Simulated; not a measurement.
**ScAs: a listed cell, distorted in several ways**

A set of self-consistent runs on ScAs under swapped elements, distortions that keep the symmetry, other functionals, to map its energy surface near the listed cell.

Method: DFT PBEsol, scalar-relativistic, plane waves, PAW.

1 further run of the same task is left out (set aside as unsound or not needed).

## (1) The starting structure

Symmetry: Fm-3m, No. 225, cubic system. The conventional cell has a = 5.487 Å, b = 5.487 Å, c = 5.487 Å, α = 90.00°, β = 90.00°, γ = 90.00°. Sc (site symmetry m-3m) has 6 As at 2.74 Å as nearest neighbours. As (site symmetry m-3m) is surrounded by 6 Sc at 2.74 Å.

Coordinates:

```cif
data_structure
_symmetry_space_group_name_H-M 'P 1'
_symmetry_Int_Tables_number 1
_cell_length_a 3.8799
_cell_length_b 3.8799
_cell_length_c 3.8799
_cell_angle_alpha 60.000
_cell_angle_beta 60.000
_cell_angle_gamma 60.000
_cell_volume 41.30
loop_
_atom_site_label
_atom_site_type_symbol
_atom_site_fract_x
_atom_site_fract_y
_atom_site_fract_z
_atom_site_occupancy
Sc1 Sc 0.00000 0.00000 0.00000 1
As1 As 0.50000 0.50000 0.50000 1
```

The structure comes from the Crystallography Open Database.

## (2) A change within the space group

What differs from the listed cell: strain xx, yy, zz, yz, xz, xy = +0.1, +0.1, +0.1, +0.0, +0.0, +0.0 %.

The input, input.yaml:

```yaml
crystal:
  lattice:
    - [0.0, 2.746051455, 2.746051455]
    - [2.746051455, 0.0, 2.746051455]
    - [2.746051455, 2.746051455, 0.0]
  atoms:
    - { symbol: Sc, position: [0.0, 0.0, 0.0] }
    - { symbol: As, position: [0.5, 0.5, 0.5] }
basis:
  ecutwfc: 420
kpoints:
  mp_grid: { grid: [14, 14, 14] }
hamiltonian:
  xc: pbesol
scf:
  occupations: { method: gaussian, width: 0.1 }
output:
  forces: true
  stress: true
  eigenvalues: true
```

Command:

```sh
> dft run input.yaml --threads 1 --pin off --max-ram 1331MiB --backend cpu --events-out ev --progress --plain --runs-dir out
```

The program printed, cut to the lines that bear on the results:

```text
Warning: RAYON_NUM_THREADS=1 ignored (pool sized by the plan → 1); use --threads N
[...]
Pseudopotentials: kind: paw
Pseudopotential: Sc, paw, valence charge 11, recommended cutoff 420 eV (normal), Sc.paw
Pseudopotential: As, paw, valence charge 15, recommended cutoff 420 eV (normal), As.paw
Functional definition: PBEsol
[...]
Crystal: 2 atoms, lattice volume = 41.415 Å³
Basis set: ecut = 420 eV, 869 PW (Γ), exchange–correlation on 54×54×54 points (8 copies of the dense FFT grid, shifted against one another)
Bands: 17, of which v1, the nominal top of the filled ones, is band 13 counted from 1 (12 counted from 0)
Symmetry: 48 space group operations
Space group: Fm-3m (ITA 225), of the structure as read, at distance tolerance 3.5e-5 Å
k-points: 104 of 2744
[...]
SCF iter   1: F=—  HF=-6927.212906 eV  |F-HF|=—  |Δ(HF+E_count)|=         —  Δρ=2.77e-3  dr2=2.72e-3  ethr=1.77e-3  ⟨swp⟩=4.8  Hψ=7369  notcnv=0
[...]
SCF iter   6: F=-6927.211362 eV  HF=-6927.211362 eV  |F-HF|=1.21e-8  |Δ(HF+E_count)|=   1.57e-7  Δρ=1.01e-5  dr2=4.96e-8  ethr=3.85e-10  ⟨swp⟩=5.0  Hψ=7712  notcnv=0
[...]
SCF converged after 6 iterations
Free energy (F): -6927.211362 eV
[...]
E sigma→0 (E₀):  -6927.210530 eV
Entropy (-TS):   -0.001664 eV (-0.832 meV/atom)
Fermi energy:    10.707513 eV
[...]
--- Forces (eV/Å), atoms counted from 1 ---
  atom   1  Sc    -0.00000000     0.00000000     0.00000000
  atom   2  As     0.00000000     0.00000000     0.00000000
[...]
--- Stress (GPa, compression-positive) ---
       -3.799736      -0.000000       0.000000
       -0.000000      -3.799736      -0.000000
        0.000000      -0.000000      -3.799736
  P = ⅓ Tr σ = -3.7997 GPa (-37.997 kbar)
--- Band table (eV; the first three rows and the last of 104) ---
  k-point 0: bands = ["-38.6488", "-23.8974", "-23.8974", "-23.8812", "-23.8812", "-23.8812", "-17.3378", "-17.3378", "-17.3378", "-0.8391", "11.6536", "11.6536", "11.6536", "11.7200", "11.7200", "11.7200", "12.1637"]
[...]
```

Wall time 9.6 s (1 thread of an x86-64 CPU, shared host); peak memory 0.39 GiB.

## (3) Changed: ecutrho_ratio 4, hubbard.sites [{species: Sc, l: d, u_eff: 5.0}], hubbard.double_counting fll

Changes to input.yaml since step 2:

```diff
@@ -10,2 +10,3 @@
   ecutwfc: 420
+  ecutrho_ratio: 4
 kpoints:
@@ -14,2 +15,3 @@
   xc: pbesol
+  hubbard: { sites: [{ species: Sc, l: d, u_eff: 5.0 }], double_counting: fll }
 scf:
@@ -18,3 +20,3 @@
   forces: true
+  eigenvalues: true
   stress: true
-  eigenvalues: true
```

Command:

```sh
> dft run input.yaml --threads 1 --pin off --max-ram 1331MiB --backend cpu --events-out ev --progress --plain --runs-dir out
```

The program printed, cut to the lines that bear on the results:

```text
Warning: RAYON_NUM_THREADS=1 ignored (pool sized by the plan → 1); use --threads N
Sc: projections on atomic orbitals take those of the free atom [Ne] 3s2 3p6 3d1 4s2, of charge +0.00 (hamiltonian.pseudopotentials.projection_atoms); the dataset's partial waves leave at most 3.7e-7 of an orbital's norm unspanned inside its sphere
As: projections on atomic orbitals take those of the free atom [Ar] 3d10 4s2 4p3, of charge +0.00 (hamiltonian.pseudopotentials.projection_atoms); the dataset's partial waves leave at most 1.7e-6 of an orbital's norm unspanned inside its sphere
[...]
[... 4 set-up lines as earlier in the session ...]
[...]
Crystal: 2 atoms, lattice volume = 41.415 Å³
[...]
SCF iter   9: F=-6923.900214 eV  HF=-6923.900214 eV  |F-HF|=3.69e-10  |Δ(HF+E_count)|=   7.88e-8  Δρ=3.44e-6  dr2=5.84e-9  ethr=3.85e-10  ⟨swp⟩=5.2  Hψ=7318  notcnv=0
[...]
SCF converged after 9 iterations
Free energy (F): -6923.900214 eV
[...]
E sigma→0 (E₀):  -6923.900119 eV
Entropy (-TS):   -0.000190 eV (-0.095 meV/atom)
Fermi energy:    11.895204 eV
[...]
--- Forces (eV/Å), atoms counted from 1 ---
  atom   1  Sc    -0.00000000     0.00000000    -0.00000000
  atom   2  As     0.00000000    -0.00000000     0.00000000
[...]
--- Stress (GPa, compression-positive) ---
        3.864193       0.000000       0.000000
       -0.000000       3.864193       0.000000
       -0.000000       0.000000       3.864193
  P = ⅓ Tr σ = 3.8642 GPa (38.642 kbar)
--- Band table (eV; the first three rows and the last of 104) ---
  k-point 0: bands = ["-39.6845", "-23.1167", "-23.1167", "-23.1006", "-23.1006", "-23.1006", "-18.3100", "-18.3100", "-18.3100", "-0.5288", "11.9920", "11.9920", "11.9920", "12.7372", "12.7372", "13.2718", "13.2718"]
[...]
Occupation matrices written to <dir>
```

Run time: 26 s. Hardware: 1 thread of an x86-64 CPU, shared host; peak memory 0.42 GiB.

| run | ending | energy change | pressure (GPa) | gap (eV) | force (eV/Å) | cycles | time |
| --- | --- | --- | --- | --- | --- | --- | --- |
| step 2 | converged | 0 | -3.8 | 0.00 | 0.00 | 6 | 9.6 s |
| variant | converged | +1.66 eV/atom (U changed: no physical gain or loss) | 3.9 | 0.00 | 0.00 | 9 | 26 s |

Changing the Hubbard U moves the energy by +1.66 eV/atom, and the pressure goes from -3.8 to 3.9 GPa. The U term adds an energy of its own, so the shift says nothing about which run is better. Cost: 9 SCF cycles against 6, 26 s against 9.6 s.

## (4) One element swapped, cell strained: Sc → B, first probe

The change: B takes all sites of Sc, and lengths are scaled by 0.821 as a first guess of the size; strain xx, yy, zz, yz, xz, xy = +3.3, +3.3, +3.3, +0.0, +0.0, +0.0 %.

The input, input.yaml:

```yaml
crystal:
  lattice:
    - [0.0, 2.3280503141, 2.3280503141]
    - [2.3280503141, 0.0, 2.3280503141]
    - [2.3280503141, 2.3280503141, 0.0]
  atoms:
    - { symbol: B, position: [0.0, 0.0, 0.0] }
    - { symbol: As, position: [0.5, 0.5, 0.5] }
basis:
  ecutwfc: 420
kpoints:
  mp_grid: { grid: [6, 6, 6] }
hamiltonian:
  xc: pbesol
scf:
  occupations: { method: gaussian, width: 0.1 }
output:
  forces: true
  stress: true
  eigenvalues: true
```

Command:

```sh
> dft run input.yaml --threads 1 --pin off --max-ram 1331MiB --backend cpu --events-out ev --progress --plain --runs-dir out
```

The program printed, cut to the lines that bear on the results:

```text
Warning: RAYON_NUM_THREADS=1 ignored (pool sized by the plan → 1); use --threads N
[...]
[... 1 set-up line as earlier in the session ...]
Pseudopotential: B, paw, valence charge 3, recommended cutoff 420 eV (normal), B.paw
[... 2 set-up lines as earlier in the session ...]
[...]
Crystal: 2 atoms, lattice volume = 25.235 Å³
Basis set: ecut = 420 eV, 531 PW (Γ), exchange–correlation on 48×48×48 points (8 copies of the dense FFT grid, shifted against one another)
Bands: 13, of which v1, the nominal top of the filled ones, is band 9 counted from 1 (8 counted from 0)
[... 1 set-up line as earlier in the session ...]
Space group: Fm-3m (ITA 225), of the structure as read, at distance tolerance 2.9e-5 Å
k-points: 16 of 216
[...]
SCF iter   1: F=—  HF=-4963.990973 eV  |F-HF|=—  |Δ(HF+E_count)|=         —  Δρ=5.64e-3  dr2=1.06e-2  ethr=1.77e-3  ⟨swp⟩=5.1  Hψ=1058  notcnv=0
[...]
SCF iter   6: F=-4963.988088 eV  HF=-4963.988088 eV  |F-HF|=1.00e-11  |Δ(HF+E_count)|=   4.89e-8  Δρ=6.81e-7  dr2=4.21e-11  ethr=5.02e-10  ⟨swp⟩=2.4  Hψ=787  notcnv=0
[...]
SCF converged after 6 iterations
Free energy (F): -4963.988088 eV
[...]
E sigma→0 (E₀):  -4963.980144 eV
Entropy (-TS):   -0.015887 eV (-7.944 meV/atom)
Fermi energy:    12.280247 eV
[...]
--- Forces (eV/Å), atoms counted from 1 ---
  atom   1  B     -0.00000000     0.00000000     0.00000000
  atom   2  As     0.00000000    -0.00000000    -0.00000000
[...]
--- Stress (GPa, compression-positive) ---
       -7.178793      -0.000000      -0.000000
        0.000000      -7.178793       0.000000
        0.000000       0.000000      -7.178793
  P = ⅓ Tr σ = -7.1788 GPa (-71.788 kbar)
--- Band table (eV; the first three rows and the last of 16) ---
  k-point 0: bands = ["-23.7133", "-23.7133", "-23.7133", "-23.7127", "-23.7127", "-3.3735", "12.2717", "12.2717", "12.2717", "15.3785", "19.7397", "19.7397", "19.7397"]
[...]
```

It took 3 s on 1 thread of an x86-64 CPU, shared host; peak memory 0.29 GiB.

## (5) One element swapped, cell strained: Sc → B

Changes to input.yaml since step 4:

```diff
@@ -11,3 +11,3 @@
 kpoints:
-  mp_grid: { grid: [6, 6, 6] }
+  mp_grid: { grid: [16, 16, 16] }
 hamiltonian:
@@ -20 +20,5 @@
   eigenvalues: true
+  write_density: true
+  write_potential: true
+  elf: true
+  volumetric_format: npy
```

Command:

```sh
> dft run input.yaml --threads 1 --pin off --max-ram 1331MiB --backend cpu --events-out ev --progress --plain --runs-dir out
```

The program printed, cut to the lines that bear on the results:

```text
Warning: RAYON_NUM_THREADS=1 ignored (pool sized by the plan → 1); use --threads N
[...]
[... 4 set-up lines as earlier in the session ...]
[...]
Crystal: 2 atoms, lattice volume = 25.235 Å³
Basis set: ecut = 420 eV, 531 PW (Γ), exchange–correlation on 48×48×48 points (8 copies of the dense FFT grid, shifted against one another)
Bands: 13, of which v1, the nominal top of the filled ones, is band 9 counted from 1 (8 counted from 0)
[... 2 set-up lines as earlier in the session ...]
k-points: 145 of 4096
[...]
SCF iter   1: F=—  HF=-4964.056522 eV  |F-HF|=—  |Δ(HF+E_count)|=         —  Δρ=5.32e-3  dr2=9.19e-3  ethr=1.77e-3  ⟨swp⟩=5.0  Hψ=9555  notcnv=0
[...]
SCF iter   6: F=-4964.053831 eV  HF=-4964.053831 eV  |F-HF|=1.31e-8  |Δ(HF+E_count)|=   2.14e-7  Δρ=5.09e-6  dr2=8.71e-9  ethr=5.56e-10  ⟨swp⟩=7.6  Hψ=10921  notcnv=0
[...]
SCF converged after 6 iterations
Free energy (F): -4964.053831 eV
[...]
E sigma→0 (E₀):  -4964.051260 eV
Entropy (-TS):   -0.005142 eV (-2.571 meV/atom)
Fermi energy:    12.267627 eV
[...]
--- Forces (eV/Å), atoms counted from 1 ---
  atom   1  B     -0.00000000     0.00000000     0.00000000
  atom   2  As     0.00000000     0.00000000     0.00000000
[...]
--- Stress (GPa, compression-positive) ---
       -7.192684       0.000000      -0.000000
        0.000000      -7.192684       0.000000
        0.000000       0.000000      -7.192684
  P = ⅓ Tr σ = -7.1927 GPa (-71.927 kbar)
--- Band table (eV; the first three rows and the last of 145) ---
  k-point 0: bands = ["-23.7149", "-23.7149", "-23.7149", "-23.7144", "-23.7144", "-3.3744", "12.2705", "12.2705", "12.2705", "15.3767", "19.7385", "19.7385", "19.7385"]
[...]
```

It took 11 s on 1 thread of an x86-64 CPU, shared host; peak memory 0.34 GiB.

Axes a, b and c in the maps are those of this run's conventional cell (a, b, c = 4.656, 4.656, 4.656 Å).

Density in a lattice plane of the grid's cell (edges 4.66 and 4.66 Å, at 0.000 of the third edge), which holds B and As.

Ten even steps from ' ' (0.17 e/Å³) to '@' (29.62 e/Å³):
```
                    ::++##++::                  
                    ..::::::..                  
                                                
                                                
                                                
                                                
                                                
::::..                                      ..::
##++::                                      ::++
@@%%--..                                  ..--%%
##++::                                      ::++
::::..                                      ..::
                                                
                                                
                                                
                                                
                                                
                    ..::::::..                  
                    ::++##++::                  
                  ..--%%@@%%--..                
```
Columns run along the first of these edges and rows up along the second, over one cell in 24 and 20 even steps from the bottom left corner. Atoms in the plane (fractional): B at (0.00, 0.00), B at (0.50, 0.50), As at (0.00, 0.50), As at (0.50, 0.00).

ELF in the same plane.

Ten even steps from ' ' (0.01) to '@' (0.77):
```
  ..==%%@@@@%%%%%%**==::::::==**%%%%%%@@@@%%==..
++++##%%%%##########**======**##########%%%%##++
@@@@%%##**++++++**##############**++++++**##%%@@
@@@@%%**==--::--++**##%%%%%%##**++--::--==**%%@@
@@%%##**==::::::==**##%%@@%%##**==::::::==**##%%
%%%%##**++--::--==**%%@@@@@@%%**==--::--++**##%%
########**++++++**##%%@@@@@@%%##**++++++**######
====**##########%%%%##++++++##%%%%##########**==
::::==**%%%%%%@@@@%%==..  ..==%%@@@@%%%%%%**==::
==::--**%%%%@@@@@@%%--      --%%@@@@@@%%%%**--::
::::==**%%%%%%@@@@%%==..  ..==%%@@@@%%%%%%**==::
====**##########%%%%##++++++##%%%%##########**==
########**++++++**##%%@@@@@@%%##**++++++**######
%%%%##**++--::--==**%%@@@@@@%%**==--::--++**##%%
@@%%##**==::::::==**##%%@@%%##**==::::::==**##%%
@@@@%%**==--::--++**##%%%%%%##**++--::--==**%%@@
@@@@%%##**++++++**##############**++++++**##%%@@
++++##%%%%##########**======**##########%%%%##++
  ..==%%@@@@%%%%%%**==::::::==**%%%%%%@@@@%%==..
    --%%@@@@@@%%%%**--::==::--**%%%%@@@@@@%%--  
```
Columns run along the first of these edges and rows up along the second, over one cell in 24 and 20 even steps from the bottom left corner. Atoms in the plane (fractional): B at (0.00, 0.00), B at (0.50, 0.50), As at (0.00, 0.50), As at (0.50, 0.00).

Both are smooth fields of the valence electrons: close to the nuclei they are not physical.

Outside the cores ELF peaks at 0.77 on the B–As line, 0.8 Å from B.

(Part 1 of 2 ends here.)
